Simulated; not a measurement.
# AsHF: a trial structure relaxed, part 2 of 4

Where does this trial cell of AsHF go when cell and atoms are let free?

DFT PBE, scalar-relativistic, plane waves, PAW. The steps go on from the part before.

## 4. Full relaxation

The end of the coarse run is made exact in the group found at a tolerance of 0.06 Å and reduced to its primitive cell.

Input file input.yaml:

```yaml
crystal:
  lattice:
    - [4.1986680962, 0.0, 0.0]
    - [0.0, 4.1986680962, 0.0]
    - [0.0, 0.0, 4.7818573755]
  atoms:
    - { symbol: H, position: [0.0, 0.0, 0.0] }
    - { symbol: H, position: [0.5, 0.5, 0.0] }
    - { symbol: As, position: [0.0, 0.5, 0.9684439888] }
    - { symbol: As, position: [0.5, 0.0, 0.0315560112] }
    - { symbol: F, position: [0.5, 0.0, 0.653886663] }
    - { symbol: F, position: [0.0, 0.5, 0.346113337] }
basis:
  ecutwfc: 420
kpoints:
  mp_grid: { grid: [10, 10, 8] }
hamiltonian:
  xc: pbe
scf:
  occupations: { method: gaussian, width: 0.1 }
output:
  forces: true
  stress: true
  eigenvalues: true
relax:
  adjacent_minimum: "off"
  f_tol: 0.01
  max_steps: 80
  cell: { stress_tol: 0.05 }
```

On the command line:

```
dft run input.yaml --threads 1 --pin off --max-ram 2560MiB --backend cpu --events-out ev --progress --plain --runs-dir out
```

The log of the run:

```text
Warning: RAYON_NUM_THREADS=1 ignored (pool sized by the plan → 1); use --threads N
Engine: dft, x86_64-unknown-linux-gnu
Pseudopotentials: kind: paw
Pseudopotential: H, paw, valence charge 1, recommended cutoff 420 eV (normal), H.paw
Pseudopotential: As, paw, valence charge 15, recommended cutoff 420 eV (normal), As.paw
Pseudopotential: F, paw, valence charge 7, recommended cutoff 420 eV (normal), F.paw
Functional definition: PBE
  parameter kappa = 0.804
  parameter beta = 0.06672455060314922
  exchange = pbe_x(kappa = kappa, mu = beta*pi^2/3)
  correlation = pbe_c(beta = beta)
Crystal: 6 atoms, lattice volume = 84.298 Å³
Basis set: ecut = 420 eV, 1635 PW (Γ), exchange–correlation on 60×60×64 points (8 copies of the dense FFT grid, shifted against one another)
Bands: 29, of which v1, the nominal top of the filled ones, is band 23 counted from 1 (22 counted from 0)
Symmetry: 16 space group operations
Space group: P4/nmm (ITA 129), of the structure as read, at distance tolerance 4.4e-5 Å
k-points: 105 of 800
Non-local potential: H, projectors of the file, l = 0: 2, l = 1: 1
Non-local potential: As, projectors of the file, l = 0: 2, l = 1: 2, l = 2: 3, l = 3: 1
Non-local potential: F, projectors of the file, l = 0: 2, l = 1: 2, l = 2: 1
PAW form: soft (Blöchl's): semilocal exchange-correlation on the pseudo side does not see the compensation charge
PAW one-centre angular grid: H, 110 points (default); XC on 64 Gauss nodes
PAW one-centre angular grid: As, 590 points (default); XC on 64 Gauss nodes
PAW one-centre angular grid: F, 110 points (default); XC on 64 Gauss nodes
Initial density: superposition of atomic densities (neutral atoms: chi_scale 0, normalization atom), corrected by the library's trained network
Initial wavefunctions: pseudopotential atomic-orbital guess
Functional: x = pbe(κ = 0.804, μ = 0.2195149727645171), c = pbe(β = 0.06672455060314922)
SCF iter   1: F=—  HF=-11357.863701 eV  |F-HF|=—  |Δ(HF+E_count)|=         —  Δρ=6.67e-3  dr2=3.25e-2  ethr=1.77e-3  ⟨swp⟩=6.1  Hψ=13435  notcnv=0
preconditioner: auto → LDOS  [metal: Δε(μ)=0.031 eV  Ē_g=10.029 eV  σ=0.100 eV  W_gap=0.17  n_scr=18 (ndim 8)  ℏωp=19.0 eV  f_vac=0.180  D(μ)=1.01/eV (n_scr^D=2)  β→1.0]
SCF iter   2: F=—  HF=-11357.868032 eV  |F-HF|=—  |Δ(HF+E_count)|=   4.33e-3  Δρ=8.29e-3  dr2=3.96e-2  ethr=7.06e-5  ⟨swp⟩=2.0  Hψ=5744  notcnv=0  defer=132
SCF iter   3: F=—  HF=-11357.857527 eV  |F-HF|=—  |Δ(HF+E_count)|=   1.05e-2  Δρ=2.22e-3  dr2=2.38e-3  ethr=7.06e-5  ⟨swp⟩=2.0  Hψ=4716  notcnv=0  defer=132
SCF iter   4: F=—  HF=-11357.856876 eV  |F-HF|=—  |Δ(HF+E_count)|=   6.51e-4  Δρ=1.56e-4  dr2=2.21e-5  ethr=5.18e-6  ⟨swp⟩=2.0  Hψ=4407  notcnv=0  defer=129
SCF iter   5: F=—  HF=-11357.856787 eV  |F-HF|=—  |Δ(HF+E_count)|=   8.87e-5  Δρ=2.76e-5  dr2=2.62e-7  ethr=4.81e-8  ⟨swp⟩=2.9  Hψ=5219  notcnv=0  defer=129
SCF iter   6: F=-11357.856787 eV  HF=-11357.856787 eV  |F-HF|=1.10e-8  |Δ(HF+E_count)|=   4.74e-7  Δρ=7.83e-6  dr2=2.73e-8  ethr=2.17e-10  ⟨swp⟩=8.7  Hψ=13963  notcnv=0
SCF 1 converged in 6 iterations: F = -11357.856787 eV  dr2 = 2.73e-8
relax step   1: F+E_penalty+E_count = -11357.85678736 eV  Δ(F+E_penalty+E_count) = +0.000e0 eV  max|allowed force component| = 5.771e-2 eV/Å  Δτ_max = 0.0000 Å  P = +0.124 GPa  Ω = 84.298 Å³  (6 SCF iters, dr2 threshold 1.00e-7 eV, accepted)
Crystal: 6 atoms, lattice volume = 84.484 Å³
Basis set: ecut = 420 eV, 1637 PW (Γ), exchange–correlation on 60×60×64 points (8 copies of the dense FFT grid, shifted against one another)
Initial density: handed on by an earlier stage of this run
Initial wavefunctions: those handed on with the density
iter 1 solved again at ethr=1.76e-4 eV; its pass at ethr=3.10e-3 eV (dr2=8.08e-2 eV) is discarded
SCF iter   1: F=—  HF=-11357.866445 eV  |F-HF|=—  |Δ(HF+E_count)|=         —  Δρ=1.52e-2  dr2=8.05e-2  ethr=1.76e-4  ⟨swp⟩=1.0  Hψ=13677  notcnv=0
preconditioner: auto → LDOS  [metal: Δε(μ)=0.014 eV  Ē_g=10.104 eV  σ=0.100 eV  W_gap=0.08  n_scr=18 (ndim 8)  ℏωp=18.9 eV  f_vac=0.182  D(μ)=0.90/eV (n_scr^D=2)  β→1.0]
SCF iter   2: F=—  HF=-11357.870677 eV  |F-HF|=—  |Δ(HF+E_count)|=   4.23e-3  Δρ=8.77e-3  dr2=6.78e-2  ethr=1.75e-4  ⟨swp⟩=2.2  Hψ=6112  notcnv=0
SCF iter   3: F=—  HF=-11357.847906 eV  |F-HF|=—  |Δ(HF+E_count)|=   2.28e-2  Δρ=2.23e-3  dr2=1.96e-3  ethr=1.47e-4  ⟨swp⟩=2.8  Hψ=6514  notcnv=0  defer=125
SCF iter   4: F=—  HF=-11357.847567 eV  |F-HF|=—  |Δ(HF+E_count)|=   3.39e-4  Δρ=7.98e-4  dr2=2.69e-4  ethr=4.27e-6  ⟨swp⟩=2.0  Hψ=4251  notcnv=0  defer=125
SCF iter   5: F=—  HF=-11357.847519 eV  |F-HF|=—  |Δ(HF+E_count)|=   4.77e-5  Δρ=1.78e-4  dr2=1.27e-5  ethr=5.84e-7  ⟨swp⟩=2.0  Hψ=3663  notcnv=0  defer=125
SCF iter   6: F=—  HF=-11357.847584 eV  |F-HF|=—  |Δ(HF+E_count)|=   6.47e-5  Δρ=2.67e-5  dr2=3.02e-7  ethr=2.77e-8  ⟨swp⟩=2.6  Hψ=4876  notcnv=0  defer=125
SCF iter   7: F=-11357.847584 eV  HF=-11357.847584 eV  |F-HF|=3.25e-9  |Δ(HF+E_count)|=   1.64e-8  Δρ=2.84e-6  dr2=2.98e-9  ethr=4.52e-10  ⟨swp⟩=8.5  Hψ=13517  notcnv=0
SCF 2 converged in 7 iterations: F = -11357.847584 eV  dr2 = 2.98e-9
relax step   2: F+E_penalty+E_count = -11357.84758364 eV  Δ(F+E_penalty+E_count) = +9.204e-3 eV  max|allowed force component| = 1.397e-1 eV/Å  Δτ_max = 0.0514 Å  P = -0.010 GPa  Ω = 84.484 Å³  energy of the carried Pulay correction = -3.932e-4 eV  (7 SCF iters, dr2 threshold 2.08e-7 eV, rejected (line search))
Crystal: 6 atoms, lattice volume = 84.471 Å³
iter 1 solved again at ethr=1.09e-4 eV; its pass at ethr=3.10e-3 eV (dr2=5.03e-2 eV) is discarded
SCF iter   1: F=—  HF=-11357.868650 eV  |F-HF|=—  |Δ(HF+E_count)|=         —  Δρ=1.20e-2  dr2=5.05e-2  ethr=1.09e-4  ⟨swp⟩=1.0  Hψ=13380  notcnv=0
preconditioner: auto → LDOS  [metal: Δε(μ)=0.011 eV  Ē_g=10.042 eV  σ=0.100 eV  W_gap=0.06  n_scr=18 (ndim 8)  ℏωp=19.0 eV  f_vac=0.185  D(μ)=1.03/eV (n_scr^D=2)  β→1.0]
SCF iter   2: F=—  HF=-11357.871532 eV  |F-HF|=—  |Δ(HF+E_count)|=   2.88e-3  Δρ=7.31e-3  dr2=4.34e-2  ethr=1.09e-4  ⟨swp⟩=2.1  Hψ=6102  notcnv=0
SCF iter   3: F=—  HF=-11357.857356 eV  |F-HF|=—  |Δ(HF+E_count)|=   1.42e-2  Δρ=1.84e-3  dr2=1.35e-3  ethr=9.44e-5  ⟨swp⟩=2.3  Hψ=5726  notcnv=0  defer=113
SCF iter   4: F=—  HF=-11357.857132 eV  |F-HF|=—  |Δ(HF+E_count)|=   2.24e-4  Δρ=6.14e-4  dr2=1.58e-4  ethr=2.93e-6  ⟨swp⟩=2.0  Hψ=4336  notcnv=0  defer=114
SCF iter   5: F=—  HF=-11357.857107 eV  |F-HF|=—  |Δ(HF+E_count)|=   2.44e-5  Δρ=1.33e-4  dr2=7.04e-6  ethr=3.44e-7  ⟨swp⟩=2.0  Hψ=3708  notcnv=0  defer=114
SCF iter   6: F=—  HF=-11357.857085 eV  |F-HF|=—  |Δ(HF+E_count)|=   2.25e-5  Δρ=1.88e-5  dr2=1.24e-7  ethr=1.53e-8  ⟨swp⟩=2.8  Hψ=5197  notcnv=0  defer=114
SCF iter   7: F=—  HF=-11357.857085 eV  |F-HF|=—  |Δ(HF+E_count)|=   2.54e-7  Δρ=3.31e-6  dr2=4.28e-9  ethr=2.70e-10  ⟨swp⟩=2.0  Hψ=5149  notcnv=0  defer=114
SCF iter   8: F=—  HF=-11357.857085 eV  |F-HF|=—  |Δ(HF+E_count)|=   1.08e-8  Δρ=5.63e-7  dr2=1.59e-10  ethr=9.30e-12  ⟨swp⟩=3.0  Hψ=5444  notcnv=0  defer=114
SCF iter   9: F=-11357.857085 eV  HF=-11357.857085 eV  |F-HF|=7.28e-12  |Δ(HF+E_count)|=  1.13e-10  Δρ=1.33e-7  dr2=8.60e-12  ethr=1.00e-12  ⟨swp⟩=8.2  Hψ=12838  notcnv=0
SCF 3 converged in 9 iterations: F = -11357.857085 eV  dr2 = 8.60e-12
relax step   3: F+E_penalty+E_count = -11357.85708524 eV  Δ(F+E_penalty+E_count) = -2.979e-4 eV  max|allowed force component| = 1.573e-2 eV/Å  Δτ_max = 0.0121 Å  P = +0.039 GPa  Ω = 84.471 Å³  energy of the carried Pulay correction = -3.669e-4 eV  (9 SCF iters, accepted)
Crystal: 6 atoms, lattice volume = 84.581 Å³
iter 1 solved again at ethr=2.98e-7 eV; its pass at ethr=3.10e-3 eV (dr2=1.37e-4 eV) is discarded
SCF iter   1: F=—  HF=-11357.856910 eV  |F-HF|=—  |Δ(HF+E_count)|=         —  Δρ=4.97e-4  dr2=1.50e-4  ethr=2.98e-7  ⟨swp⟩=2.1  Hψ=14224  notcnv=0
preconditioner: auto → LDOS  [metal: Δε(μ)=0.015 eV  Ē_g=10.067 eV  σ=0.100 eV  W_gap=0.08  n_scr=18 (ndim 8)  ℏωp=18.9 eV  f_vac=0.185  D(μ)=1.00/eV (n_scr^D=2)  β→1.0]
SCF iter   2: F=—  HF=-11357.856900 eV  |F-HF|=—  |Δ(HF+E_count)|=   9.96e-6  Δρ=3.90e-4  dr2=1.13e-4  ethr=2.98e-7  ⟨swp⟩=3.0  Hψ=5763  notcnv=0
SCF iter   3: F=—  HF=-11357.856868 eV  |F-HF|=—  |Δ(HF+E_count)|=   3.15e-5  Δρ=1.42e-4  dr2=1.02e-5  ethr=2.45e-7  ⟨swp⟩=2.0  Hψ=4402  notcnv=0
SCF iter   4: F=—  HF=-11357.856857 eV  |F-HF|=—  |Δ(HF+E_count)|=   1.14e-5  Δρ=1.83e-5  dr2=2.51e-7  ethr=2.22e-8  ⟨swp⟩=2.0  Hψ=4399  notcnv=0
SCF iter   5: F=-11357.856857 eV  HF=-11357.856857 eV  |F-HF|=2.18e-8  |Δ(HF+E_count)|=   2.34e-8  Δρ=5.06e-6  dr2=1.11e-8  ethr=1.44e-10  ⟨swp⟩=5.1  Hψ=12628  notcnv=0
SCF 4 converged in 5 iterations: F = -11357.856857 eV  dr2 = 1.11e-8
relax step   4: F+E_penalty+E_count = -11357.85685669 eV  Δ(F+E_penalty+E_count) = +2.285e-4 eV  max|allowed force component| = 2.957e-2 eV/Å  Δτ_max = 0.0017 Å  P = -0.092 GPa  Ω = 84.581 Å³  energy of the carried Pulay correction = -5.995e-4 eV  (5 SCF iters, dr2 threshold 6.65e-8 eV, accepted)
Crystal: 6 atoms, lattice volume = 84.580 Å³
iter 1 solved again at ethr=5.50e-8 eV; its pass at ethr=3.10e-3 eV (dr2=2.53e-5 eV) is discarded
SCF iter   1: F=—  HF=-11357.856918 eV  |F-HF|=—  |Δ(HF+E_count)|=         —  Δρ=4.22e-4  dr2=2.60e-5  ethr=5.50e-8  ⟨swp⟩=2.3  Hψ=13046  notcnv=0
preconditioner: auto → LDOS  [metal: Δε(μ)=0.014 eV  Ē_g=10.071 eV  σ=0.100 eV  W_gap=0.08  n_scr=18 (ndim 8)  ℏωp=18.9 eV  f_vac=0.185  D(μ)=0.99/eV (n_scr^D=2)  β→1.0]
SCF iter   2: F=—  HF=-11357.856920 eV  |F-HF|=—  |Δ(HF+E_count)|=   1.56e-6  Δρ=1.40e-4  dr2=1.28e-5  ethr=5.50e-8  ⟨swp⟩=2.0  Hψ=4413  notcnv=0
SCF iter   3: F=—  HF=-11357.856916 eV  |F-HF|=—  |Δ(HF+E_count)|=   3.44e-6  Δρ=6.76e-5  dr2=2.30e-6  ethr=2.78e-8  ⟨swp⟩=2.0  Hψ=4403  notcnv=0
SCF iter   4: F=-11357.856916 eV  HF=-11357.856916 eV  |F-HF|=4.48e-8  |Δ(HF+E_count)|=   5.64e-7  Δρ=9.02e-6  dr2=6.80e-8  ethr=1.91e-10  ⟨swp⟩=3.5  Hψ=12239  notcnv=0
SCF 5 converged in 4 iterations: F = -11357.856916 eV  dr2 = 6.80e-8
relax step   5: F+E_penalty+E_count = -11357.85691584 eV  Δ(F+E_penalty+E_count) = -5.915e-5 eV  max|allowed force component| = 4.826e-3 eV/Å  Δτ_max = 0.0018 Å  P = -0.015 GPa  Ω = 84.580 Å³  energy of the carried Pulay correction = -5.971e-4 eV  (4 SCF iters, dr2 threshold 8.77e-8 eV, accepted)
Basis set: ecut = 420 eV, 1637 PW (Γ), exchange–correlation on 60×60×72 points (8 copies of the dense FFT grid, shifted against one another)
Initial wavefunctions: pseudopotential atomic-orbital guess (no wavefunctions were taken with the density)
iter 1 solved again at ethr=2.32e-8 eV; its pass at ethr=3.10e-3 eV (dr2=1.07e-5 eV) is discarded
SCF iter   1: F=—  HF=-11357.857353 eV  |F-HF|=—  |Δ(HF+E_count)|=         —  Δρ=3.94e-5  dr2=1.74e-7  ethr=2.32e-8  ⟨swp⟩=3.1  Hψ=20832  notcnv=0
SCF iter   2: F=—  HF=-11357.857400 eV  |F-HF|=—  |Δ(HF+E_count)|=   4.68e-5  Δρ=1.63e-5  dr2=1.59e-7  ethr=3.78e-10  ⟨swp⟩=2.0  Hψ=5473  notcnv=0
SCF iter   3: F=—  HF=-11357.857400 eV  |F-HF|=—  |Δ(HF+E_count)|=   2.09e-7  Δρ=6.07e-6  dr2=1.48e-8  ethr=3.46e-10  ⟨swp⟩=2.0  Hψ=4390  notcnv=0
SCF iter   4: F=—  HF=-11357.857400 eV  |F-HF|=—  |Δ(HF+E_count)|=   1.46e-7  Δρ=1.20e-6  dr2=3.98e-10  ethr=3.23e-11  ⟨swp⟩=2.0  Hψ=4353  notcnv=0
SCF iter   5: F=-11357.857400 eV  HF=-11357.857400 eV  |F-HF|=6.57e-10  |Δ(HF+E_count)|=   1.79e-8  Δρ=2.46e-7  dr2=1.55e-11  ethr=1.00e-12  ⟨swp⟩=4.8  Hψ=11405  notcnv=0
SCF 6 converged in 5 iterations: F = -11357.857400 eV  dr2 = 1.55e-11
relax step   6: F+E_penalty+E_count = -11357.85739999 eV  Δ(F+E_penalty+E_count) = -4.841e-4 eV  max|allowed force component| = 4.880e-3 eV/Å  Δτ_max = 0.0000 Å  P = -0.004 GPa  Ω = 84.580 Å³  stress off target by 5.06e-2 GPa  SCF on the basis re-selected at this cell (its energy is not comparable with the rows above)  (5 SCF iters)
basis re-selected at this cell: Δ(F+E_penalty+E_count) = -4.841e-4 eV, ΔP = +0.011 GPa vs the last step (what re-selecting the basis moved, of the pressure what is left beyond the Pulay correction that the steps carried, after the strain that the cell walked since its last selection, with what the two solves' SCF thresholds leave and, on support functions, any second-order correction that the steps lacked; it is no measure of the basis error at this ecutwfc). The dense FFT grid was sized anew with the basis: this SCF ran on 30×30×36 points, the steps before it on 30×30×32, so part of this shift can come from that change (see relax.cell in the input reference). This SCF's stress stands 5.06e-2 GPa from its target on what of the cell is left free (relax.cell.stress_tol is 5.00e-2 GPa) and its largest allowed force component is 4.88e-3 eV/Å (relax.f_tol is 1.00e-2 eV/Å): not within both, so this SCF does not close the relaxation
Crystal: 6 atoms, lattice volume = 84.538 Å³
iter 1 solved again at ethr=1.14e-7 eV; its pass at ethr=3.10e-3 eV (dr2=5.24e-5 eV) is discarded
SCF iter   1: F=—  HF=-11357.857442 eV  |F-HF|=—  |Δ(HF+E_count)|=         —  Δρ=4.97e-4  dr2=5.73e-5  ethr=1.14e-7  ⟨swp⟩=2.0  Hψ=14216  notcnv=0
preconditioner: auto → LDOS  [metal: Δε(μ)=0.016 eV  Ē_g=10.069 eV  σ=0.100 eV  W_gap=0.09  n_scr=18 (ndim 8)  ℏωp=18.9 eV  f_vac=0.185  D(μ)=1.00/eV (n_scr^D=2)  β→1.0]
SCF iter   2: F=—  HF=-11357.857471 eV  |F-HF|=—  |Δ(HF+E_count)|=   2.92e-5  Δρ=2.48e-4  dr2=4.44e-5  ethr=1.14e-7  ⟨swp⟩=2.0  Hψ=4415  notcnv=0
SCF iter   3: F=—  HF=-11357.857458 eV  |F-HF|=—  |Δ(HF+E_count)|=   1.24e-5  Δρ=9.09e-5  dr2=3.73e-6  ethr=9.65e-8  ⟨swp⟩=2.0  Hψ=4396  notcnv=0
SCF iter   4: F=—  HF=-11357.857456 eV  |F-HF|=—  |Δ(HF+E_count)|=   2.66e-6  Δρ=1.38e-5  dr2=9.95e-8  ethr=8.10e-9  ⟨swp⟩=2.0  Hψ=4316  notcnv=0
SCF iter   5: F=-11357.857456 eV  HF=-11357.857456 eV  |F-HF|=1.62e-9  |Δ(HF+E_count)|=   2.03e-8  Δρ=2.65e-6  dr2=2.42e-9  ethr=1.39e-11  ⟨swp⟩=3.0  Hψ=12403  notcnv=0
SCF 7 converged in 5 iterations: F = -11357.857456 eV  dr2 = 2.42e-9
relax step   7: F+E_penalty+E_count = -11357.85745580 eV  Δ(F+E_penalty+E_count) = -5.581e-5 eV  max|allowed force component| = 3.423e-4 eV/Å  Δτ_max = 0.0020 Å  P = -0.002 GPa  Ω = 84.538 Å³  energy of the carried Pulay correction = +4.281e-5 eV  (5 SCF iters, dr2 threshold 6.39e-9 eV, accepted)
iter 1 solved again at ethr=1.96e-8 eV; its pass at ethr=3.10e-3 eV (dr2=8.99e-6 eV) is discarded
SCF iter   1: F=—  HF=-11357.857383 eV  |F-HF|=—  |Δ(HF+E_count)|=         —  Δρ=5.92e-6  dr2=4.77e-9  ethr=1.96e-8  ⟨swp⟩=3.1  Hψ=20893  notcnv=0
preconditioner: auto → LDOS  [metal: Δε(μ)=0.016 eV  Ē_g=10.071 eV  σ=0.100 eV  W_gap=0.09  n_scr=18 (ndim 8)  ℏωp=18.9 eV  f_vac=0.185  D(μ)=1.00/eV (n_scr^D=2)  β→1.0]
SCF iter   2: F=—  HF=-11357.857405 eV  |F-HF|=—  |Δ(HF+E_count)|=   2.14e-5  Δρ=3.85e-6  dr2=7.02e-9  ethr=1.04e-11  ⟨swp⟩=3.0  Hψ=6539  notcnv=0
SCF iter   3: F=—  HF=-11357.857405 eV  |F-HF|=—  |Δ(HF+E_count)|=   6.07e-9  Δρ=1.67e-6  dr2=1.41e-9  ethr=1.04e-11  ⟨swp⟩=2.0  Hψ=4413  notcnv=0
SCF iter   4: F=—  HF=-11357.857405 eV  |F-HF|=—  |Δ(HF+E_count)|=   2.17e-9  Δρ=1.07e-6  dr2=5.69e-10  ethr=3.06e-12  ⟨swp⟩=2.0  Hψ=4413  notcnv=0
SCF iter   5: F=—  HF=-11357.857405 eV  |F-HF|=—  |Δ(HF+E_count)|=  2.44e-10  Δρ=3.95e-7  dr2=9.25e-11  ethr=1.24e-12  ⟨swp⟩=2.0  Hψ=3960  notcnv=0
SCF iter   6: F=-11357.857405 eV  HF=-11357.857405 eV  |F-HF|=1.82e-12  |Δ(HF+E_count)|=  1.46e-11  Δρ=8.07e-8  dr2=3.51e-12  ethr=1.00e-12  ⟨swp⟩=4.0  Hψ=9836  notcnv=0
SCF 8 converged in 6 iterations: F = -11357.857405 eV  dr2 = 3.51e-12
relax step   8: F+E_penalty+E_count = -11357.85740481 eV  Δ(F+E_penalty+E_count) = +5.099e-5 eV  max|allowed force component| = 2.928e-4 eV/Å  Δτ_max = 0.0000 Å  P = -0.002 GPa  Ω = 84.538 Å³  stress off target by 8.44e-3 GPa  SCF on the basis re-selected at this cell (its energy is not comparable with the rows above)  (6 SCF iters)
basis re-selected at this cell: Δ(F+E_penalty+E_count) = +5.099e-5 eV, ΔP = -0.000 GPa vs the last step (what re-selecting the basis moved, of the pressure what is left beyond the Pulay correction that the steps carried, after the strain that the cell walked since its last selection, with what the two solves' SCF thresholds leave and, on support functions, any second-order correction that the steps lacked; it is no measure of the basis error at this ecutwfc). This SCF's stress stands 8.44e-3 GPa from its target on what of the cell is left free (relax.cell.stress_tol is 5.00e-2 GPa) and its largest allowed force component is 2.93e-4 eV/Å (relax.f_tol is 1.00e-2 eV/Å): within both
SCF converged after 6 iterations
Free energy (F): -11357.857405 eV
Harris-Foulkes:  -11357.857405 eV  (|F-HF|=1.82e-12)
Internal energy: -11357.852406 eV  (E = F + TS)
E sigma→0 (E₀):  -11357.854906 eV
Entropy (-TS):   -0.004999 eV (-0.833 meV/atom)
Fermi energy:    5.672987 eV
--- Per-component energies (eV) ---
  E_band       = -712.874865
  E_kinetic    = 638.953031
  E_local      = -5512.777653  (includes V_loc(G=0)·N_el)
  E_nonlocal   = -1191.281893
  E_hartree    = 2700.784221
  E_xc         = -333.209904
  E_vxc        = -382.435831  (∫ρ·V_xc dr)
  E_paw        = -4070.698874  (= ΣΔE_a)
  E_vpaw       = 333.097106  (= ΣTr[D̂ρ^β])
  E_aug_tail   = 0.002001  (compensation charges beyond the density's cutoff)
  E_ewald      = -3589.623335
  E_smearing   = -0.004999  (= −TS)
  E_closure    = -0.000000  (closes the sum)
  Σ components = -11357.857405   (vs F -11357.857405, Δ=0.00e0)
--- Forces (eV/Å), atoms counted from 1 ---
  atom   1  H      0.00000000     0.00000000     0.00000000
  atom   2  H      0.00000000     0.00000000    -0.00000000
  atom   3  As     0.00000000     0.00000000    -0.00000762
  atom   4  As     0.00000000     0.00000000     0.00000762
  atom   5  F      0.00000000     0.00000000    -0.00029281
  atom   6  F      0.00000000     0.00000000     0.00029281
  max |Σ_I F_I| component: 0.00e0 eV/Å
--- Stress (GPa, compression-positive) ---
        0.001082       0.000000       0.000000
        0.000000       0.001082       0.000000
        0.000000       0.000000      -0.008440
  P = ⅓ Tr σ = -0.0021 GPa (-0.021 kbar)
--- Band table (eV; the first three rows and the last of 105) ---
  k-point 0: bands = ["-31.3253", "-31.3089", "-31.2554", "-31.2554", "-31.2481", "-31.2481", "-31.2130", "-31.1984", "-31.1756", "-31.1620", "-19.0128", "-18.8700", "-7.7768", "-3.8667", "-1.3308", "-0.8349", "-0.5629", "-0.5629", "0.4512", "0.4512", "2.0330", "3.2976", "3.2976", "6.4528", "8.0897", "8.0897", "8.2583", "10.4231", "13.5040"]
  k-point 1: bands = ["-31.3252", "-31.3088", "-31.2554", "-31.2554", "-31.2481", "-31.2481", "-31.2130", "-31.1984", "-31.1756", "-31.1620", "-19.0069", "-18.8748", "-7.8141", "-3.9728", "-1.2100", "-0.6363", "-0.5281", "-0.5281", "0.4231", "0.4231", "2.0381", "3.2782", "3.2782", "6.4077", "7.9139", "8.0615", "8.0615", "10.4377", "13.6533"]
  k-point 2: bands = ["-31.3249", "-31.3086", "-31.2554", "-31.2554", "-31.2481", "-31.2481", "-31.2130", "-31.1984", "-31.1756", "-31.1620", "-18.9901", "-18.8888", "-7.9007", "-4.1935", "-0.8876", "-0.4316", "-0.4316", "-0.1995", "0.3426", "0.3426", "2.0507", "3.2328", "3.2328", "6.2754", "7.2588", "7.9945", "7.9945", "10.2242", "13.7039"]
  k-point 104: bands = ["-31.3171", "-31.3171", "-31.2564", "-31.2564", "-31.2475", "-31.2475", "-31.1867", "-31.1867", "-31.1853", "-31.1853", "-18.9209", "-18.9209", "-5.7915", "-5.7915", "-2.6081", "-2.6081", "-0.0430", "-0.0430", "0.1782", "0.1782", "1.3232", "1.3232", "7.4422", "7.4422", "8.7675", "8.7675", "11.7482", "11.7482", "12.9129"]
--- Relaxed structure (6 steps of the walk, 5 accepted, 2 SCFs on fresh bases) ---
  F+E_penalty+E_count = -11357.85740481 eV   max|allowed force component| = 2.928e-4 eV/Å   (the final SCF, on the basis selected at the relaxed cell)
  cell:  # Å, volume = 84.5380 Å³
    - [4.1989457146688824, -8.644769312606166e-36, 0.0]
    - [-8.644769312606166e-36, 4.1989457146688824, 0.0]
    - [0.0, 0.0, 4.794808116771607]
  atoms:
    - { symbol: H, position: [2.2864085256950169e-38, -8.865665711878641e-39, 7.55774787457039e-21] }
    - { symbol: H, position: [0.5, 0.5, 7.557747874570269e-21] }
    - { symbol: As, position: [-1.4231726537489387e-37, 0.5, 0.9663538192760018] }
    - { symbol: As, position: [0.5, 4.432832855939315e-38, 0.03364618072399843] }
    - { symbol: F, position: [0.5, -1.4465033529907252e-38, 0.6567197973200114] }
    - { symbol: F, position: [9.565586689132224e-38, 0.5, 0.34328020267998877] }
```

It took 67 s on 1 thread of Intel Xeon 6975P-C (Granite Rapids), shared host; peak memory 0.54 GiB.

Step by step:

```
step  energy from step 1 (eV/cell)  largest force component (eV/Å)  pressure (GPa)  volume (Å³)
   1                        0.0000                          0.0577            0.12        84.30
   2                        0.0092                          0.1397           -0.01        84.48
   3                       -0.0003                          0.0157            0.04        84.47
   4                       -0.0001                          0.0296           -0.09        84.58
   5                       -0.0001                          0.0048           -0.01        84.58
   6                       -0.0006                          0.0049            0.00        84.58
   7                       -0.0007                          0.0003            0.00        84.54
   8                       -0.0006                          0.0003            0.00        84.54
```

Step 1 is the start. Steps 6, 8 each repeat the geometry before them on a plane-wave basis chosen anew, so the energy can jump there without any move. Step 2 was tried and not accepted.

|  | before | after | change |
| --- | --- | --- | --- |
| a (Å) | 4.199 | 4.199 | 0.0 % |
| b (Å) | 4.199 | 4.199 | 0.0 % |
| c (Å) | 4.782 | 4.795 | +0.3 % |
| volume (Å³/atom) | 14.05 | 14.09 | +0.3 % |
| shortest distance (Å) | 1.806 | 1.807 | +0.1 % |
| space group (0.01 Å) | P4/nmm | P4/nmm | same |

Forces and stress were held to the start's 16 operations: a distortion of lower symmetry was not tested.

[end of part 2 of 4]
